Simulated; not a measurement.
# CsAu: energies, forces and stress near the listed structure, part 2 of 2

A set of self-consistent runs on CsAu under moves of single atoms, random distortions, further strains and shifts, swapped elements, distortions that keep the symmetry, other functionals, to map its energy surface near the listed cell.

DFT PBEsol, scalar-relativistic, plane waves, PAW. Earlier steps stand in the parts before.

### 6 A distortion that keeps the symmetry

Against the listed cell: strain xx, yy, zz, yz, xz, xy = +2.8, +2.8, +2.8, +0.0, +0.0, +0.0 %.

Contents of input.yaml:

```yaml
crystal:
  lattice:
    - [4.37569112, 0.0, 0.0]
    - [0.0, 4.37569112, 0.0]
    - [0.0, 0.0, 4.37569112]
  atoms:
    - { symbol: Cs, position: [0.5, 0.5, 0.5] }
    - { symbol: Au, position: [0.0, 0.0, 0.0] }
basis:
  ecutwfc: 420
kpoints:
  mp_grid: { grid: [6, 6, 6] }
hamiltonian:
  xc: pbesol
scf:
  occupations: { method: gaussian, width: 0.02 }
output:
  forces: true
  stress: true
  eigenvalues: true
  populations: true
```

On the command line:

```console
$ dft run input.yaml --threads 1 --pin off --max-ram 1331MiB --backend cpu --events-out ev --progress --plain --runs-dir out
```

Output, shortened:

```text
Warning: RAYON_NUM_THREADS=1 ignored (pool sized by the plan → 1); use --threads N
[...]
Pseudopotentials: kind: paw
Pseudopotential: Cs, paw, valence charge 9, recommended cutoff 420 eV (normal), Cs.paw
Pseudopotential: Au, paw, valence charge 19, recommended cutoff 420 eV (normal), Au.paw
Functional definition: PBEsol
[...]
Crystal: 2 atoms, lattice volume = 83.780 Å³
Basis set: ecut = 420 eV, 1647 PW (Γ), exchange–correlation on 60×60×60 points (8 copies of the dense FFT grid, shifted against one another)
Bands: 18, of which v1, the nominal top of the filled ones, is band 14 counted from 1 (13 counted from 0)
Symmetry: 48 space group operations
Space group: Pm-3m (ITA 221), of the structure as read, at distance tolerance 4.4e-5 Å
k-points: 20 of 216
[...]
SCF iter   1: F=—  HF=-18593.168620 eV  |F-HF|=—  |Δ(HF+E_count)|=         —  Δρ=1.61e-3  dr2=3.80e-3  ethr=1.77e-3  ⟨swp⟩=6.3  Hψ=1883  notcnv=0
[...]
SCF converged after 6 iterations
Free energy (F): -18593.169816 eV
[...]
E sigma→0 (E₀):  -18593.169816 eV
Fermi energy:    6.536828 eV
[...]
--- Forces (eV/Å), atoms counted from 1 ---
  atom   1  Cs     0.00000000     0.00000000    -0.00000000
  atom   2  Au    -0.00000000     0.00000000     0.00000000
[...]
--- Stress (GPa, compression-positive) ---
       -1.512523       0.000000       0.000000
        0.000000      -1.512523       0.000000
        0.000000       0.000000      -1.512523
  P = ⅓ Tr σ = -1.5125 GPa (-15.125 kbar)
--- Band table (eV; the first three rows and the last of 20) ---
  k-point 0: bands = ["-97.3738", "-48.7807", "-48.7807", "-48.7807", "-15.3836", "-1.9676", "-1.9676", "-1.9676", "3.2051", "3.7831", "3.7831", "4.1281", "4.1281", "4.1281", "10.0653", "10.0653", "12.2682", "12.2682"]
[...]
--- Löwdin populations: 2 sites ---
  site symbol       q [e]
     0     Cs      8.3370
     1     Au     19.5766
  spilling = 0.003086 (of n_electrons = 28.000000)
```

Wall time 2.5 s (1 thread of an x86-64 CPU, shared host); peak memory 0.39 GiB.

Per atom:

```tsv
atom	Löwdin electrons
Cs1	8.34
Au2	19.58
```

### 7 A distortion that keeps the symmetry

Against the listed cell: strain xx, yy, zz, yz, xz, xy = -2.7, -2.7, -2.7, +0.0, +0.0, +0.0 %.

Edit input.yaml of step 6 so:

```diff
@@ -2,5 +2,5 @@
   lattice:
-    - [4.37569112, 0.0, 0.0]
-    - [0.0, 4.37569112, 0.0]
-    - [0.0, 0.0, 4.37569112]
+    - [4.14265078, 0.0, 0.0]
+    - [0.0, 4.14265078, 0.0]
+    - [0.0, 0.0, 4.14265078]
   atoms:
@@ -20,2 +20 @@
   eigenvalues: true
-  populations: true
```

On the command line:

```console
$ dft run input.yaml --threads 1 --pin off --max-ram 1331MiB --backend cpu --events-out ev --progress --plain --runs-dir out
```

Output, shortened:

```text
Warning: RAYON_NUM_THREADS=1 ignored (pool sized by the plan → 1); use --threads N
[...]
Pseudopotentials: kind: paw
Pseudopotential: Cs, paw, valence charge 9, recommended cutoff 420 eV (normal), Cs.paw
Pseudopotential: Au, paw, valence charge 19, recommended cutoff 420 eV (normal), Au.paw
Functional definition: PBEsol
[...]
Crystal: 2 atoms, lattice volume = 71.094 Å³
Basis set: ecut = 420 eV, 1357 PW (Γ), exchange–correlation on 60×60×60 points (8 copies of the dense FFT grid, shifted against one another)
Bands: 18, of which v1, the nominal top of the filled ones, is band 14 counted from 1 (13 counted from 0)
Symmetry: 48 space group operations
Space group: Pm-3m (ITA 221), of the structure as read, at distance tolerance 4.1e-5 Å
k-points: 20 of 216
[...]
SCF iter   1: F=—  HF=-18593.232664 eV  |F-HF|=—  |Δ(HF+E_count)|=         —  Δρ=2.05e-3  dr2=3.98e-3  ethr=1.77e-3  ⟨swp⟩=6.2  Hψ=1888  notcnv=0
[...]
SCF iter   6: F=-18593.233036 eV  HF=-18593.233036 eV  |F-HF|=3.89e-8  |Δ(HF+E_count)|=   1.18e-7  Δρ=7.77e-6  dr2=5.14e-8  ethr=3.57e-10  ⟨swp⟩=6.0  Hψ=1655  notcnv=0
[...]
SCF converged after 6 iterations
Free energy (F): -18593.233036 eV
[...]
E sigma→0 (E₀):  -18593.233036 eV
Fermi energy:    8.350162 eV
[...]
--- Forces (eV/Å), atoms counted from 1 ---
  atom   1  Cs     0.00000000    -0.00000000     0.00000000
  atom   2  Au     0.00000000    -0.00000000    -0.00000000
[...]
--- Stress (GPa, compression-positive) ---
        0.233217       0.000000       0.000000
        0.000000       0.233217       0.000000
        0.000000       0.000000       0.233217
  P = ⅓ Tr σ = 0.2332 GPa (2.332 kbar)
--- Band table (eV; the first three rows and the last of 20) ---
  k-point 0: bands = ["-95.8376", "-47.2420", "-47.2420", "-47.2420", "-13.4685", "0.0504", "0.0504", "0.0504", "4.6413", "5.1728", "5.1728", "5.6791", "5.6791", "5.6791", "11.9300", "11.9300", "14.6510", "14.6510"]
[...]
```

Run time: 2.3 s. Hardware: 1 thread of an x86-64 CPU, shared host; peak memory 0.39 GiB.

### 8 A single atom displaced

The change: atom 1 (Cs) moved by 0.15 Å.

Contents of input.yaml:

```yaml
crystal:
  lattice:
    - [4.258, 0.0, 0.0]
    - [0.0, 4.258, 0.0]
    - [0.0, 0.0, 4.258]
  atoms:
    - { symbol: Cs, position: [0.5352278065, 0.5, 0.5] }
    - { symbol: Au, position: [0.0, 0.0, 0.0] }
basis:
  ecutwfc: 420
kpoints:
  mp_grid: { grid: [6, 6, 6] }
hamiltonian:
  xc: pbesol
scf:
  occupations: { method: gaussian, width: 0.02 }
output:
  forces: true
  stress: true
  eigenvalues: true
  populations: true
```

On the command line:

```console
$ dft run input.yaml --threads 1 --pin off --max-ram 1331MiB --backend cpu --events-out ev --progress --plain --runs-dir out
```

Output, shortened:

```text
Warning: RAYON_NUM_THREADS=1 ignored (pool sized by the plan → 1); use --threads N
[...]
Pseudopotentials: kind: paw
Pseudopotential: Cs, paw, valence charge 9, recommended cutoff 420 eV (normal), Cs.paw
Pseudopotential: Au, paw, valence charge 19, recommended cutoff 420 eV (normal), Au.paw
Functional definition: PBEsol
[...]
Crystal: 2 atoms, lattice volume = 77.200 Å³
Basis set: ecut = 420 eV, 1503 PW (Γ), exchange–correlation on 60×60×60 points (8 copies of the dense FFT grid, shifted against one another)
Bands: 18, of which v1, the nominal top of the filled ones, is band 14 counted from 1 (13 counted from 0)
Symmetry: 8 space group operations
Space group: P4mm (ITA 99), of the structure as read, at distance tolerance 4.3e-5 Å
k-points: 40 of 216 (time reversal used)
[...]
SCF converged after 6 iterations
Free energy (F): -18593.211272 eV
[...]
E sigma→0 (E₀):  -18593.211272 eV
Fermi energy:    7.381469 eV
[...]
--- Forces (eV/Å), atoms counted from 1 ---
  atom   1  Cs    -0.11079062     0.00000000     0.00000000
  atom   2  Au     0.11081195     0.00000000     0.00000000
[...]
--- Stress (GPa, compression-positive) ---
       -0.794976       0.000000       0.000000
        0.000000      -0.755379       0.000000
        0.000000       0.000000      -0.755379
  P = ⅓ Tr σ = -0.7686 GPa (-7.686 kbar)
--- Band table (eV; the first three rows and the last of 40) ---
  k-point 0: bands = ["-96.6501", "-48.0563", "-48.0563", "-48.0543", "-14.4543", "-0.9988", "-0.9960", "-0.9960", "3.8832", "4.4354", "4.4502", "4.8532", "4.8637", "4.8637", "10.8856", "10.9625", "13.3997", "13.3997"]
[...]
--- Löwdin populations: 2 sites ---
  site symbol       q [e]
     0     Cs      8.3430
     1     Au     19.5573
  spilling = 0.003558 (of n_electrons = 28.000000)
```

Run time: 6.2 s. Hardware: 1 thread of an x86-64 CPU, shared host; peak memory 0.39 GiB.

By site:

```tsv
atom	Löwdin electrons
Cs1	8.34
Au2	19.56
```

### 9 Functional and cell changed: r2SCAN

The change: strain xx, yy, zz, yz, xz, xy = -0.3, -0.3, -0.3, +0.0, +0.0, +0.0 %.

Contents of input.yaml:

```yaml
crystal:
  lattice:
    - [4.24505568, 0.0, 0.0]
    - [0.0, 4.24505568, 0.0]
    - [0.0, 0.0, 4.24505568]
  atoms:
    - { symbol: Cs, position: [0.5, 0.5, 0.5] }
    - { symbol: Au, position: [0.0, 0.0, 0.0] }
basis:
  ecutwfc: 500
kpoints:
  mp_grid: { grid: [6, 6, 6] }
hamiltonian:
  xc: r2scan
scf:
  occupations: { method: gaussian, width: 0.02 }
output:
  forces: true
  stress: true
  eigenvalues: true
```

On the command line:

```console
$ dft run input.yaml --threads 1 --pin off --max-ram 1331MiB --backend cpu --events-out ev --progress --plain --runs-dir out
```

Output, shortened:

```text
Warning: RAYON_NUM_THREADS=1 ignored (pool sized by the plan → 1); use --threads N
[...]
Pseudopotentials: kind: paw
Pseudopotential: Cs, paw, valence charge 9, recommended cutoff 500 eV (meta_gga), Cs.paw
Pseudopotential: Au, paw, valence charge 19, recommended cutoff 500 eV (meta_gga), Au.paw
Functional definition: r2SCAN
[...]
Crystal: 2 atoms, lattice volume = 76.498 Å³
Basis set: ecut = 500 eV, 1935 PW (Γ), exchange–correlation on 128×128×128 points (64 copies of the dense FFT grid, shifted against one another)
Bands: 18, of which v1, the nominal top of the filled ones, is band 14 counted from 1 (13 counted from 0)
Symmetry: 48 space group operations
Space group: Pm-3m (ITA 221), of the structure as read, at distance tolerance 4.2e-5 Å
k-points: 20 of 216
[...]
SCF iter   1: F=—  HF=-18850.149395 eV  |F-HF|=—  |Δ(HF+E_count)|=         —  Δρ=7.84e-3  dr2=7.76e-2  dr2_τ=2.52e-2  ethr=1.77e-3  ⟨swp⟩=6.5  Hψ=1953  notcnv=0
[...]
SCF iter   6: F=-18850.149525 eV  HF=-18850.149525 eV  |F-HF|=6.23e-8  |Δ(HF+E_count)|=   1.58e-6  Δρ=9.27e-6  dr2=7.86e-8  dr2_τ=8.14e-9  ethr=3.57e-10  ⟨swp⟩=4.8  Hψ=1946  notcnv=0
[...]
SCF converged after 6 iterations
Free energy (F): -18850.149525 eV
[...]
E sigma→0 (E₀):  -18850.149525 eV
Fermi energy:    7.697318 eV
[...]
--- Forces (eV/Å), atoms counted from 1 ---
  atom   1  Cs     0.00000000    -0.00000000     0.00000000
  atom   2  Au     0.00000000    -0.00000000    -0.00000000
[...]
--- Stress (GPa, compression-positive) ---
        0.313438       0.000000       0.000000
        0.000000       0.313438      -0.000000
        0.000000      -0.000000       0.313438
  P = ⅓ Tr σ = 0.3134 GPa (3.134 kbar)
--- Band table (eV; the first three rows and the last of 20) ---
  k-point 0: bands = ["-98.5631", "-49.4324", "-49.4324", "-49.4324", "-15.1447", "-1.3414", "-1.3414", "-1.3414", "4.0344", "4.4059", "4.4059", "4.8256", "4.8256", "4.8256", "11.4011", "11.4011", "13.9637", "13.9637"]
[...]
```

Wall time 5.5 s (1 thread of an x86-64 CPU, shared host); peak memory 0.54 GiB.

### 10 Results

The summary covers parts 1 to 2.

```
step                                         case  energy (meV/atom)  pressure (GPa)  largest force (eV/Å)  gap on the mesh (eV)
   2              a change within the space group               +0.0            -1.0                  0.00                  0.92
   3       random moves and strain, cell strained               -6.7            -0.3                  0.10                  0.85
   5  one element swapped, cell strained: Au → Hf                n/a            -3.6                  0.00                  0.00
   6         a distortion that keeps the symmetry              +20.1            -1.5                  0.00                  1.01
   7         a distortion that keeps the symmetry              -11.5             0.2                  0.00                  0.77
   8                      a single atom displaced               -0.6            -0.8                  0.11                  0.93
   9          functional and cell changed: r2SCAN                n/a             0.3                  0.00                  1.29
```

Energies are counted from step 2, with the smearing taken to zero. Other atoms or functionals have another zero of energy (n/a). A gap of 0.00 means none on the mesh at this level.

What this shows: Among the distorted cells of the listed formula and level the largest force, 0.11 eV/Å, comes in step 8, shared by 2 atoms. Among the distorted cells of the listed formula and level the gap runs from 0.77 eV to 1.01 eV. These runs have no spin-orbit coupling; with Au, Hf it would split and shift bands.

These are semilocal Kohn-Sham gaps, which aren't the measured quantity. Such gaps usually fall short of the measured ones.
